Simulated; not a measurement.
# MnMoN3: one candidate of a structure search, part 3 of 3

The task: take a trial cell of MnMoN3 to zero force and stress.

DFT PBE, scalar-relativistic, plane waves, PAW. Earlier steps stand in the parts before.

**4. Full relaxation**

The end of the coarse run is made exact in the group found at a tolerance of 0.06 Å and reduced to its primitive cell.

input.yaml reads:

```yaml
crystal:
  lattice:
    - [3.9383147807, 0.0, 0.0]
    - [0.0, 3.9383147807, 0.0]
    - [0.0, 0.0, 3.9383147807]
  atoms:
    - { symbol: Mn, position: [0.5, 0.5, 0.5], spin: 4.87 }
    - { symbol: Mo, position: [0.0, 0.0, 0.0] }
    - { symbol: "N", position: [0.5, 0.0, 0.0], spin: -0.25 }
    - { symbol: "N", position: [0.0, 0.5, 0.0], spin: -0.25 }
    - { symbol: "N", position: [0.0, 0.0, 0.5], spin: -0.25 }
basis:
  ecutwfc: 420
kpoints:
  mp_grid: { grid: [10, 10, 10] }
hamiltonian:
  xc: pbe
scf:
  occupations: { method: gaussian, width: 0.1 }
output:
  forces: true
  stress: true
  eigenvalues: true
  populations: true
magnetization:
  spin_polarized: true
relax:
  adjacent_minimum: "off"
  f_tol: 0.01
  max_steps: 80
  cell: { stress_tol: 0.05 }
```

Command:

```bash
$ dft run input.yaml --threads 1 --pin off --max-ram 2560MiB --backend cpu --events-out ev --progress --plain --runs-dir out
```

Output:

```text
Warning: RAYON_NUM_THREADS=1 ignored (pool sized by the plan → 1); use --threads N
Engine: dft, aarch64-unknown-linux-gnu
Pseudopotentials: kind: paw
Pseudopotential: Mn, paw, valence charge 15, recommended cutoff 420 eV (normal), Mn.paw
Pseudopotential: Mo, paw, valence charge 14, recommended cutoff 420 eV (normal), Mo.paw
Pseudopotential: N, paw, valence charge 5, recommended cutoff 420 eV (normal), N.paw
Functional definition: PBE
  parameter kappa = 0.804
  parameter beta = 0.06672455060314922
  exchange = pbe_x(kappa = kappa, mu = beta*pi^2/3)
  correlation = pbe_c(beta = beta)
Crystal: 5 atoms, lattice volume = 61.085 Å³
Basis set: ecut = 420 eV, 1213 PW (Γ), exchange–correlation on 54×54×54 points (8 copies of the dense FFT grid, shifted against one another)
Bands: 30, of which v1, the nominal top of the filled ones, is band 22 counted from 1 (21 counted from 0)
Symmetry: 48 space group operations
Space group: Pm-3m (ITA 221), of the structure as read, at distance tolerance 3.9e-5 Å
Magnetic group: BNS 221.92 (UNI 1594), of the structure as read, at distance tolerance 3.9e-5 Å
k-points: 56 of 1000
Non-local potential: Mn, projectors of the file, l = 0: 3, l = 1: 2, l = 2: 3, l = 3: 1
Non-local potential: Mo, projectors of the file, l = 0: 3, l = 1: 2, l = 2: 2, l = 3: 1
Non-local potential: N, projectors of the file, l = 0: 2, l = 1: 2, l = 2: 1
PAW form: soft (Blöchl's): semilocal exchange-correlation on the pseudo side does not see the compensation charge
PAW one-centre angular grid: Mn, 590 points (default); XC on 64 Gauss nodes
PAW one-centre angular grid: Mo, 590 points (default); XC on 64 Gauss nodes
PAW one-centre angular grid: N, 110 points (default); XC on 64 Gauss nodes
Initial density: superposition of atomic densities (chi_scale 0.1, normalization cell, long waves kept (reshape's long-wave potential 0.01 eV rms))
Starting moments: Σ|m| = 5.62 μB on 4 of 5 sites
Initial wavefunctions: pseudopotential atomic-orbital guess
Functional: x = pbe(κ = 0.804, μ = 0.2195149727645171), c = pbe(β = 0.06672455060314922)
SCF iter   1: F=—  HF=-9997.864289 eV  |F-HF|=—  |Δ(HF+E_count)|=         —  Δρ=1.13e-1 (↑8.18e-2 ↓1.13e-1)  dr2=2.59e1  dr2_m=2.74e-1  M=3.764 μB ∫|m|=4.335 μB  β_m=0.30  ethr=3.10e-3  ⟨swp⟩=4.9  Hψ=11523  notcnv=0
Mixer restart at iter 1: flushing history
preconditioner: auto → Kerker (q_TF=auto, 2.583 Å⁻¹)  [metal: Δε(μ)=0.018 eV  Ē_g=8.591 eV  σ=0.100 eV  W_gap=0.10  n_scr=18 (ndim 8)  ℏωp=25.1 eV  f_vac=0.000  D(μ)=5.06/eV (n_scr^D=56)]
spin=Collinear: Kerker preconditioning applied to the charge; magnetization (m = ρ↑ − ρ↓) channel mixes plain (no charge-response kernel on spin).
SCF iter   2: F=—  HF=-9999.836730 eV  |F-HF|=—  |Δ(HF+E_count)|=    1.97e0  Δρ=4.41e-2 (↑4.07e-2 ↓4.41e-2)  dr2=4.94e0  dr2_m=4.85e-2  M=4.227 μB ∫|m|=4.683 μB  β_m=0.38  ethr=3.10e-3  ⟨swp⟩=2.6  Hψ=7710  notcnv=0  defer=139
SCF iter   3: F=—  HF=-10002.587627 eV  |F-HF|=—  |Δ(HF+E_count)|=    2.75e0  Δρ=1.91e-2 (↑1.91e-2 ↓1.78e-2)  dr2=7.09e-1  dr2_m=8.07e-3  M=4.375 μB ∫|m|=4.873 μB  β_m=0.58  ethr=3.10e-3  ⟨swp⟩=2.2  Hψ=6278  notcnv=0  defer=148
SCF iter   4: F=—  HF=-10003.675470 eV  |F-HF|=—  |Δ(HF+E_count)|=    1.09e0  Δρ=1.28e-2 (↑4.99e-3 ↓1.28e-2)  dr2=1.75e-1  dr2_m=1.46e-2  M=4.454 μB ∫|m|=5.072 μB  β_m=0.79  ethr=1.61e-3  ⟨swp⟩=2.3  Hψ=6251  notcnv=0  defer=141
SCF iter   5: F=—  HF=-10003.728239 eV  |F-HF|=—  |Δ(HF+E_count)|=         —  Δρ=4.21e-3 (↑2.43e-3 ↓4.21e-3)  dr2=2.39e-2  dr2_m=4.10e-3  M=4.449 μB ∫|m|=5.185 μB  β_m=0.79  ethr=3.98e-4  ⟨swp⟩=2.0  Hψ=4956  notcnv=0  defer=145
Mixer restart at iter 5: flushing history
SCF iter   6: F=—  HF=-10003.724272 eV  |F-HF|=—  |Δ(HF+E_count)|=   3.97e-3  Δρ=2.35e-3 (↑2.35e-3 ↓1.28e-3)  dr2=4.74e-3  dr2_m=7.30e-4  M=4.448 μB ∫|m|=5.190 μB  β_m=0.90  ethr=5.43e-5  ⟨swp⟩=2.0  Hψ=4490  notcnv=0  defer=142
SCF iter   7: F=—  HF=-10003.724843 eV  |F-HF|=—  |Δ(HF+E_count)|=   5.71e-4  Δρ=1.70e-3 (↑1.70e-3 ↓5.29e-4)  dr2=2.76e-3  dr2_m=2.77e-4  M=4.442 μB ∫|m|=5.197 μB  β_m=0.74  ethr=1.08e-5  ⟨swp⟩=2.0  Hψ=6284  notcnv=0  defer=142
SCF iter   8: F=—  HF=-10003.723865 eV  |F-HF|=—  |Δ(HF+E_count)|=   9.78e-4  Δρ=5.19e-4 (↑2.40e-4 ↓5.19e-4)  dr2=1.98e-4  dr2_m=3.36e-5  M=4.445 μB ∫|m|=5.191 μB  β_m=0.87  ethr=6.28e-6  ⟨swp⟩=2.0  Hψ=5935  notcnv=0  defer=142
SCF iter   9: F=—  HF=-10003.724075 eV  |F-HF|=—  |Δ(HF+E_count)|=   2.10e-4  Δρ=1.79e-4 (↑1.79e-4 ↓1.19e-4)  dr2=4.77e-5  dr2_m=1.69e-6  M=4.446 μB ∫|m|=5.186 μB  β_m=0.77  ethr=4.49e-7  ⟨swp⟩=2.0  Hψ=5266  notcnv=0  defer=142
SCF iter  10: F=—  HF=-10003.725419 eV  |F-HF|=—  |Δ(HF+E_count)|=   1.34e-3  Δρ=5.64e-5 (↑5.64e-5 ↓4.51e-5)  dr2=5.22e-6  dr2_m=1.95e-7  M=4.447 μB ∫|m|=5.186 μB  β_m=0.89  ethr=1.08e-7  ⟨swp⟩=2.0  Hψ=5161  notcnv=0  defer=142
SCF iter  11: F=—  HF=-10003.725422 eV  |F-HF|=—  |Δ(HF+E_count)|=   3.00e-6  Δρ=1.92e-5 (↑1.77e-5 ↓1.92e-5)  dr2=9.15e-7  dr2_m=1.77e-8  M=4.447 μB ∫|m|=5.186 μB  β_m=0.94  ethr=1.19e-8  ⟨swp⟩=2.1  Hψ=5008  notcnv=0  defer=142
SCF iter  12: F=—  HF=-10003.725422 eV  |F-HF|=—  |Δ(HF+E_count)|=   1.80e-7  Δρ=6.10e-6 (↑3.69e-6 ↓6.10e-6)  dr2=2.71e-8  dr2_m=9.01e-9  M=4.447 μB ∫|m|=5.186 μB  β_m=0.97  ethr=2.08e-9  ⟨swp⟩=2.0  Hψ=4389  notcnv=0  defer=142
SCF iter  13: F=-10003.725422 eV  HF=-10003.725422 eV  |F-HF|=1.56e-8  |Δ(HF+E_count)|=   3.72e-8  Δρ=3.29e-6 (↑3.02e-6 ↓3.29e-6)  dr2=2.07e-8  dr2_m=1.17e-9  M=4.447 μB ∫|m|=5.185 μB  ethr=6.16e-11  ⟨swp⟩=6.6  Hψ=13037  notcnv=0
SCF 1 converged in 13 iterations: F = -10003.725422 eV  dr2 = 2.07e-8
relax step   1: F+E_penalty+E_count = -10003.72542197 eV  Δ(F+E_penalty+E_count) = +0.000e0 eV  max|allowed force component| = 8.993e-29 eV/Å  Δτ_max = 0.0000 Å  P = -0.592 GPa  Ω = 61.085 Å³  (13 SCF iters, dr2 threshold 1.00e-7 eV, accepted)
Crystal: 5 atoms, lattice volume = 60.892 Å³
Initial density: handed on by an earlier stage of this run
Starting moments: Σ|m| = 5.62 μB on 4 of 5 sites; this step starts from the density that it was given
Initial wavefunctions: those handed on with the density
iter 1 solved again at ethr=2.87e-7 eV; its pass at ethr=3.10e-3 eV (dr2=1.26e-4 eV) is discarded
SCF iter   1: F=—  HF=-10003.726183 eV  |F-HF|=—  |Δ(HF+E_count)|=         —  Δρ=2.65e-4 (↑2.65e-4 ↓2.50e-4)  dr2=1.11e-4  dr2_m=4.34e-6  M=4.446 μB ∫|m|=5.180 μB  β_m=0.65  ethr=2.87e-7  ⟨swp⟩=2.2  Hψ=15739  notcnv=0
preconditioner: auto → none  [metal: Δε(μ)=0.014 eV  Ē_g=8.196 eV  σ=0.100 eV  W_gap=0.08  n_scr=6 (ndim 8)  ℏωp=25.2 eV  f_vac=0.000  D(μ)=1.53/eV (n_scr^D=6)]
SCF iter   2: F=—  HF=-10003.726311 eV  |F-HF|=—  |Δ(HF+E_count)|=   1.27e-4  Δρ=2.10e-4 (↑2.10e-4 ↓1.19e-4)  dr2=3.74e-5  dr2_m=4.29e-6  M=4.446 μB ∫|m|=5.181 μB  β_m=0.39  ethr=2.52e-7  ⟨swp⟩=2.0  Hψ=5644  notcnv=0
SCF iter   3: F=—  HF=-10003.726287 eV  |F-HF|=—  |Δ(HF+E_count)|=   2.37e-5  Δρ=7.63e-5 (↑7.63e-5 ↓6.26e-5)  dr2=7.05e-6  dr2_m=1.03e-6  M=4.446 μB ∫|m|=5.180 μB  β_m=0.42  ethr=8.51e-8  ⟨swp⟩=2.0  Hψ=5582  notcnv=0
SCF iter   4: F=—  HF=-10003.726298 eV  |F-HF|=—  |Δ(HF+E_count)|=   1.08e-5  Δρ=3.20e-5 (↑2.50e-5 ↓3.20e-5)  dr2=4.79e-7  dr2_m=2.15e-7  M=4.447 μB ∫|m|=5.180 μB  β_m=0.44  ethr=1.60e-8  ⟨swp⟩=2.0  Hψ=4745  notcnv=0
SCF iter   5: F=—  HF=-10003.726299 eV  |F-HF|=—  |Δ(HF+E_count)|=   1.34e-6  Δρ=1.69e-5 (↑1.69e-5 ↓1.14e-5)  dr2=1.48e-7  dr2_m=6.42e-8  M=4.447 μB ∫|m|=5.180 μB  β_m=0.49  ethr=1.09e-9  ⟨swp⟩=2.4  Hψ=5099  notcnv=0
SCF iter   6: F=-10003.726300 eV  HF=-10003.726300 eV  |F-HF|=2.33e-8  |Δ(HF+E_count)|=   5.05e-7  Δρ=7.41e-6 (↑7.41e-6 ↓4.44e-6)  dr2=4.11e-8  dr2_m=9.85e-9  M=4.447 μB ∫|m|=5.180 μB  ethr=3.36e-10  ⟨swp⟩=2.0  Hψ=10669  notcnv=0
SCF 2 converged in 6 iterations: F = -10003.726300 eV  dr2 = 4.11e-8
relax step   2: F+E_penalty+E_count = -10003.72629971 eV  Δ(F+E_penalty+E_count) = -8.777e-4 eV  max|allowed force component| = 6.889e-29 eV/Å  Δτ_max = 0.0000 Å  P = +0.073 GPa  Ω = 60.892 Å³  energy of the carried Pulay correction = +5.643e-4 eV  (6 SCF iters, dr2 threshold 5.00e-7 eV, accepted)
Crystal: 5 atoms, lattice volume = 60.913 Å³
iter 1 solved again at ethr=3.38e-9 eV; its pass at ethr=3.10e-3 eV (dr2=1.49e-6 eV) is discarded
SCF iter   1: F=—  HF=-10003.726242 eV  |F-HF|=—  |Δ(HF+E_count)|=         —  Δρ=3.12e-5 (↑2.65e-5 ↓3.12e-5)  dr2=1.30e-6  dr2_m=5.45e-8  M=4.447 μB ∫|m|=5.180 μB  β_m=0.65  ethr=3.38e-9  ⟨swp⟩=2.3  Hψ=15873  notcnv=0
preconditioner: auto → none  [metal: Δε(μ)=0.013 eV  Ē_g=8.193 eV  σ=0.100 eV  W_gap=0.08  n_scr=6 (ndim 8)  ℏωp=25.2 eV  f_vac=0.000  D(μ)=1.53/eV (n_scr^D=6)]
SCF iter   2: F=—  HF=-10003.726243 eV  |F-HF|=—  |Δ(HF+E_count)|=   1.23e-6  Δρ=2.20e-5 (↑2.20e-5 ↓9.28e-6)  dr2=3.07e-7  dr2_m=5.08e-8  M=4.447 μB ∫|m|=5.180 μB  β_m=0.41  ethr=2.95e-9  ⟨swp⟩=2.0  Hψ=5418  notcnv=0
SCF iter   3: F=—  HF=-10003.726243 eV  |F-HF|=—  |Δ(HF+E_count)|=   2.06e-7  Δρ=7.29e-6 (↑6.31e-6 ↓7.29e-6)  dr2=7.57e-8  dr2_m=9.35e-9  M=4.447 μB ∫|m|=5.180 μB  β_m=0.43  ethr=6.99e-10  ⟨swp⟩=2.0  Hψ=5593  notcnv=0
SCF iter   4: F=—  HF=-10003.726243 eV  |F-HF|=—  |Δ(HF+E_count)|=   8.71e-8  Δρ=2.90e-6 (↑2.90e-6 ↓2.60e-6)  dr2=5.46e-9  dr2_m=1.91e-9  M=4.447 μB ∫|m|=5.180 μB  β_m=0.43  ethr=1.72e-10  ⟨swp⟩=2.0  Hψ=4664  notcnv=0
SCF iter   5: F=-10003.726243 eV  HF=-10003.726243 eV  |F-HF|=7.04e-9  |Δ(HF+E_count)|=   1.72e-8  Δρ=2.15e-6 (↑1.80e-6 ↓2.15e-6)  dr2=9.48e-9  dr2_m=2.99e-10  M=4.447 μB ∫|m|=5.180 μB  ethr=1.24e-11  ⟨swp⟩=2.0  Hψ=9868  notcnv=0
SCF 3 converged in 5 iterations: F = -10003.726243 eV  dr2 = 9.48e-9
relax step   3: F+E_penalty+E_count = -10003.72624270 eV  Δ(F+E_penalty+E_count) = +5.701e-5 eV  max|allowed force component| = 8.041e-29 eV/Å  Δτ_max = 0.0000 Å  P = -0.001 GPa  Ω = 60.913 Å³  energy of the carried Pulay correction = +5.025e-4 eV  (5 SCF iters, dr2 threshold 1.33e-8 eV, accepted)
Initial wavefunctions: pseudopotential atomic-orbital guess (no wavefunctions were taken with the density)
iter 1 solved again at ethr=8.13e-8 eV; its pass at ethr=3.10e-3 eV (dr2=3.58e-5 eV) is discarded
SCF iter   1: F=—  HF=-10003.725643 eV  |F-HF|=—  |Δ(HF+E_count)|=         —  Δρ=1.64e-5 (↑1.47e-5 ↓1.64e-5)  dr2=5.13e-7  dr2_m=3.14e-9  M=4.447 μB ∫|m|=5.180 μB  β_m=0.65  ethr=8.13e-8  ⟨swp⟩=3.1  Hψ=22015  notcnv=0
SCF iter   2: F=—  HF=-10003.725642 eV  |F-HF|=—  |Δ(HF+E_count)|=   1.77e-6  Δρ=2.51e-5 (↑2.51e-5 ↓2.26e-5)  dr2=1.83e-6  dr2_m=3.26e-9  M=4.447 μB ∫|m|=5.180 μB  β_m=0.30  ethr=1.17e-9  ⟨swp⟩=2.1  Hψ=5555  notcnv=0
SCF iter   3: F=—  HF=-10003.725642 eV  |F-HF|=—  |Δ(HF+E_count)|=   1.41e-7  Δρ=5.77e-6 (↑5.77e-6 ↓5.51e-6)  dr2=3.15e-8  dr2_m=1.43e-9  M=4.447 μB ∫|m|=5.180 μB  β_m=0.60  ethr=1.17e-9  ⟨swp⟩=2.0  Hψ=4872  notcnv=0
SCF iter   4: F=—  HF=-10003.725642 eV  |F-HF|=—  |Δ(HF+E_count)|=   2.17e-7  Δρ=3.23e-6 (↑3.23e-6 ↓2.10e-6)  dr2=1.45e-8  dr2_m=5.12e-10  M=4.447 μB ∫|m|=5.180 μB  β_m=0.51  ethr=7.16e-11  ⟨swp⟩=2.0  Hψ=5204  notcnv=0
SCF iter   5: F=—  HF=-10003.725642 eV  |F-HF|=—  |Δ(HF+E_count)|=   2.32e-8  Δρ=8.87e-7 (↑8.82e-7 ↓8.87e-7)  dr2=3.89e-10  dr2_m=6.98e-11  M=4.447 μB ∫|m|=5.180 μB  β_m=0.63  ethr=3.30e-11  ⟨swp⟩=2.2  Hψ=5182  notcnv=0
SCF iter   6: F=—  HF=-10003.725642 eV  |F-HF|=—  |Δ(HF+E_count)|=   2.58e-9  Δρ=6.63e-7 (↑6.63e-7 ↓3.15e-7)  dr2=4.74e-10  dr2_m=4.65e-11  M=4.447 μB ∫|m|=5.180 μB  β_m=0.63  ethr=1.00e-12  ⟨swp⟩=2.0  Hψ=4981  notcnv=0
SCF iter   7: F=—  HF=-10003.725642 eV  |F-HF|=—  |Δ(HF+E_count)|=  2.60e-10  Δρ=2.98e-7 (↑2.98e-7 ↓2.05e-7)  dr2=1.79e-10  dr2_m=3.35e-12  M=4.447 μB ∫|m|=5.180 μB  β_m=0.82  ethr=1.00e-12  ⟨swp⟩=2.4  Hψ=4721  notcnv=0
SCF iter   8: F=—  HF=-10003.725642 eV  |F-HF|=—  |Δ(HF+E_count)|=  2.18e-11  Δρ=4.53e-8 (↑3.84e-8 ↓4.53e-8)  dr2=2.83e-12  dr2_m=5.93e-13  M=4.447 μB ∫|m|=5.180 μB  β_m=0.88  ethr=1.00e-12  ⟨swp⟩=2.3  Hψ=4531  notcnv=0
SCF iter   9: F=-10003.725642 eV  HF=-10003.725642 eV  |F-HF|=3.64e-12  |Δ(HF+E_count)|=    0.00e0  Δρ=2.21e-8 (↑9.76e-9 ↓2.21e-8)  dr2=9.96e-13  dr2_m=2.73e-14  M=4.447 μB ∫|m|=5.180 μB  ethr=1.00e-12  ⟨swp⟩=2.0  Hψ=8738  notcnv=0
SCF 4 converged in 9 iterations: F = -10003.725642 eV  dr2 = 9.96e-13
relax step   4: F+E_penalty+E_count = -10003.72564202 eV  Δ(F+E_penalty+E_count) = +6.007e-4 eV  max|allowed force component| = 1.303e-28 eV/Å  Δτ_max = 0.0000 Å  P = -0.013 GPa  Ω = 60.913 Å³  stress off target by 1.27e-2 GPa  SCF on the basis re-selected at this cell (its energy is not comparable with the rows above)  (9 SCF iters)
basis re-selected at this cell: Δ(F+E_penalty+E_count) = +6.007e-4 eV, ΔP = -0.012 GPa vs the last step (what re-selecting the basis moved, of the pressure what is left beyond the Pulay correction that the steps carried, after the strain that the cell walked since its last selection, with what the two solves' SCF thresholds leave and, on support functions, any second-order correction that the steps lacked; it is no measure of the basis error at this ecutwfc). This SCF's stress stands 1.27e-2 GPa from its target on what of the cell is left free (relax.cell.stress_tol is 5.00e-2 GPa) and its largest allowed force component is 1.30e-28 eV/Å (relax.f_tol is 1.00e-2 eV/Å): within both
SCF converged after 9 iterations
Magnetization: 4.4468 μB (24.2234 up, 19.7766 down)
Absolute magnetization: 5.1808 μB (∫|ρ↑−ρ↓|, with the PAW one-centre terms)
Spin contamination: 0.4053 ħ² per cell (⟨S²⟩ above its minimum at these occupations)
Per-site moments (μB) at R_I (Å): [(4.459106355796265, 1.1476572790246904), (0.09416513954707527, 0.8115162444764603), (-0.09778525900538423, 0.8115162444764603), (-0.09778525900538386, 0.8115162444764603), (-0.09778525900538389, 0.8115162444764603)]
Free energy (F): -10003.725642 eV
Harris-Foulkes:  -10003.725642 eV  (|F-HF|=3.64e-12)
Internal energy: -10003.718007 eV  (E = F + TS)
E sigma→0 (E₀):  -10003.721825 eV
Entropy (-TS):   -0.007635 eV (-1.527 meV/atom)
Fermi energy:    11.321282 eV
--- Per-component energies (eV) ---
  E_band       = -438.334479
  E_kinetic    = 1119.741948
  E_local      = -3797.491505  (includes V_loc(G=0)·N_el)
  E_nonlocal   = 532.652467
  E_hartree    = 1405.564085
  E_xc         = -469.956518
  E_vxc        = -593.459832  (∫ρ·V_xc dr)
  E_paw        = -4889.453015  (= ΣΔE_a)
  E_vpaw       = -510.906016  (= ΣTr[D̂ρ^β])
  E_aug_tail   = 0.000270  (compensation charges beyond the density's cutoff)
  E_ewald      = -3904.775739
  E_smearing   = -0.007635  (= −TS)
  E_closure    = 0.000000  (closes the sum)
  Σ components = -10003.725642   (vs F -10003.725642, Δ=0.00e0)
--- Forces (eV/Å), atoms counted from 1 ---
  atom   1  Mn    -0.00000000    -0.00000000     0.00000000
  atom   2  Mo    -0.00000000    -0.00000000     0.00000000
  atom   3  N     -0.00000000    -0.00000000    -0.00000000
  atom   4  N     -0.00000000    -0.00000000    -0.00000000
  atom   5  N     -0.00000000     0.00000000    -0.00000000
  max |Σ_I F_I| component: 1.90e-28 eV/Å
--- Stress (GPa, compression-positive) ---
       -0.012673      -0.000000      -0.000000
       -0.000000      -0.012673      -0.000000
        0.000000      -0.000000      -0.012673
  P = ⅓ Tr σ = -0.0127 GPa (-0.127 kbar)
--- Band table (eV; the first three rows and the last of 112) ---
  k-point 0 ↑: bands = ["-70.5629", "-50.3940", "-39.3084", "-39.3084", "-39.3084", "-24.5362", "-24.5362", "-24.5362", "-3.7588", "-2.3120", "-2.3120", "8.0529", "8.0529", "8.0529", "8.3598", "8.3598", "8.3751", "8.3751", "8.3751", "10.5156", "10.5156", "10.5156", "10.9034", "10.9034", "10.9034", "11.3176", "11.3176", "11.3176", "12.4190", "15.5273"]
  k-point 1 ↑: bands = ["-70.5629", "-50.3939", "-39.3086", "-39.3084", "-39.3084", "-24.5406", "-24.5359", "-24.5359", "-3.6944", "-2.3045", "-2.2611", "7.7923", "7.9442", "7.9442", "8.2752", "8.3554", "8.3554", "8.3862", "8.3927", "10.1370", "10.1370", "10.5646", "10.6491", "10.8919", "11.0780", "11.0780", "11.7988", "11.7988", "12.7777", "15.5272"]
  k-point 2 ↑: bands = ["-70.5629", "-50.3937", "-39.3089", "-39.3084", "-39.3084", "-24.5521", "-24.5351", "-24.5351", "-3.5303", "-2.2848", "-2.1059", "7.1688", "7.7502", "7.7502", "8.0718", "8.1652", "8.1652", "8.4157", "8.4557", "9.4876", "9.9208", "9.9208", "10.6762", "10.8611", "11.1689", "11.1689", "12.7159", "12.7159", "13.5331", "15.5268"]
  k-point 55 ↓: bands = ["-65.7025", "-50.2826", "-34.5372", "-34.5372", "-34.5372", "-24.4558", "-24.4558", "-24.4558", "-1.3383", "-1.3383", "-1.3383", "5.2770", "5.2770", "5.2944", "5.2944", "5.2944", "6.1479", "11.8481", "11.8481", "11.8481", "12.8013", "12.8013", "12.8013", "13.0159", "13.0159", "14.1353", "15.0312", "15.0312", "15.0312", "21.9810"]
--- Relaxed structure (3 steps of the walk, 3 accepted, 1 SCFs on fresh bases) ---
  F+E_penalty+E_count = -10003.72564202 eV   max|allowed force component| = 1.303e-28 eV/Å   (the final SCF, on the basis selected at the relaxed cell)
  cell:  # Å, volume = 60.9130 Å³
    - [3.9346242156434448, 0.0, -9.629649721936178e-35]
    - [6.419766481290786e-35, 3.9346242156434448, 0.0]
    - [-9.629649721936178e-35, 0.0, 3.9346242156434448]
  atoms:
    - { symbol: Mn, position: [0.5000000000000001, 0.5000000000000001, 0.5000000000000001] }
    - { symbol: Mo, position: [-8.761677711997946e-36, 1.39575563551407e-35, 3.0563992018965026e-36] }
    - { symbol: N, position: [0.5000000000000001, -6.418438323934731e-36, 1.0187997339501828e-36] }
    - { symbol: N, position: [-2.9137672391053456e-35, 0.5000000000000001, 1.018799733927943e-36] }
    - { symbol: N, position: [-1.0799277179877549e-35, 2.7507592816995494e-36, 0.5000000000000001] }
--- Löwdin populations: 5 sites ---
  site symbol       q [e]    m [muB]
     0     Mn     13.6894     4.6361
     1     Mo     12.9450     0.1848
     2      N      5.7240    -0.1296
     3      N      5.7240    -0.1296
     4      N      5.7240    -0.1296
  spilling = 0.004398 (of n_electrons = 44.000000)
```

Wall time 59 s (1 thread of Arm Neoverse V1, shared host); peak memory 0.46 GiB.

The steps of the relaxation:

```csv
step,energy from step 1 (eV/cell),largest force component (eV/Å),pressure (GPa),volume (Å³)
1,0.0000,0.0000,-0.59,61.08
2,-0.0009,0.0000,0.07,60.89
3,-0.0008,0.0000,0.00,60.91
4,-0.0002,0.0000,-0.01,60.91
```

Step 1 is the start. Step 4 repeats the geometry before it on a plane-wave basis chosen anew for that cell, so its energy need not be comparable with the rows above.

|  | before | after | change |
| --- | --- | --- | --- |
| a (Å) | 3.938 | 3.935 | -0.1 % |
| b (Å) | 3.938 | 3.935 | -0.1 % |
| c (Å) | 3.938 | 3.935 | -0.1 % |
| volume (Å³/atom) | 12.22 | 12.18 | -0.3 % |
| shortest distance (Å) | 1.969 | 1.967 | -0.1 % |
| space group (0.01 Å) | Pm-3m | Pm-3m | same |

Forces and stress were held to the start's 48 operations: a distortion of lower symmetry was not tested.

Site by site:

| atom | moment in the atom's sphere (μB) | Löwdin electrons |
| --- | --- | --- |
| Mn1 | 4.46 | 13.69 |
| Mo2 | 0.09 | 12.94 |
| N3 | -0.10 | 5.72 |
| N4 | -0.10 | 5.72 |
| N5 | -0.10 | 5.72 |

The Löwdin counts miss 0.19 of the 44 electrons, which the atomic orbitals do not span, so they are no charges.

**5. Outcome**

The summary covers parts 1 to 3. Changes of volume or cell count from the first structure of part 1.

| quantity | value |
| --- | --- |
| symmetry at the end (tolerance 0.05 Å) | space group Pm-3m (No. 221) |
| conventional cell | a = 3.935 Å, b = 3.935 Å, c = 3.935 Å, α = 90.00°, β = 90.00°, γ = 90.00° |
| volume | 12.18 Å³/atom |
| energy over the elements (uncorrected; H, N, O, F and Cl as molecules) | +0.64 eV/atom |
| gap on the mesh | none (metal) |
| total moment | 4.45 μB/cell |

What this shows: The space group Pm-3m (No. 221) is kept, and the volume per atom shrinks by 5.0 % from the first guess. With a positive formation energy it can't be a ground state. No finished test with a distortion of lower symmetry is shown, so the end may be a saddle point. Other magnetic orders were not searched.
